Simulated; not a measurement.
# Sc²⁺ in [Ar] 3d1: an all-electron calculation

Wanted: eigenvalues, radial structure and energy terms of the scandium ion Sc2+.

The numbers are computed with a radial shooting solver on a logarithmic mesh, Libxc functionals (Dirac Kohn-Sham, PBE, spin-unpolarised, spherical densities, finite nucleus; open shells fill j = l - 1/2 first), except any that are marked as measured or tabulated.

## (1) The atom as given

```
element            : scandium (Z = 21)
charge             : +2
electrons          : 19
configuration      : [Ar] 3d1
nuclear rms radius : 3.5459 fm
```

## (2) The calculation

Settings of this run:

```text
Z 21
configuration [Ar] 3d1
relativity Dirac
functional pbe,pbe
spin unpolarised
j_filling energy
nucleus finite rms 3.5459 fm
c 137.035999084
```

Command:

```console
> python run_ks.py task.json out
```

The same process makes all the runs of this session.

**Question.** What will this run give?

**Answer**, as computed:

| quantity | value |
| --- | --- |
| total energy | -763.33936 hartree |
| exchange-correlation share of it | 5.05 % |
| −T/E | 1.0088 |
| highest occupied level | 3d3/2, -17.928 eV |
| most extended occupied level | 3d3/2, <r> = 1.57 bohr |
| radius at density 0.001 e/bohr³ | 3.11 bohr |
| maxima of the radial density | 3 |
| ionisation energy, NIST | 24.757 (exp.) eV |

The radial density shows 3 maxima for 3 occupied principal shells. −T/E is 1.009: with relativity the kinetic term as defined here no longer equals −E. Minus the highest eigenvalue, 17.928 eV, is 72 % of the tabulated ionisation energy (24.757 eV); the potential of a semilocal functional falls off too fast, so its top eigenvalue is too shallow. Spin polarisation and multiplet splitting are left out.

**Sources of the measured values.**

From NIST: ionisation energy of Sc²⁺ 24.7568 eV.

The run behind this took 0.07 s (wall time) on one thread (processor not recorded).
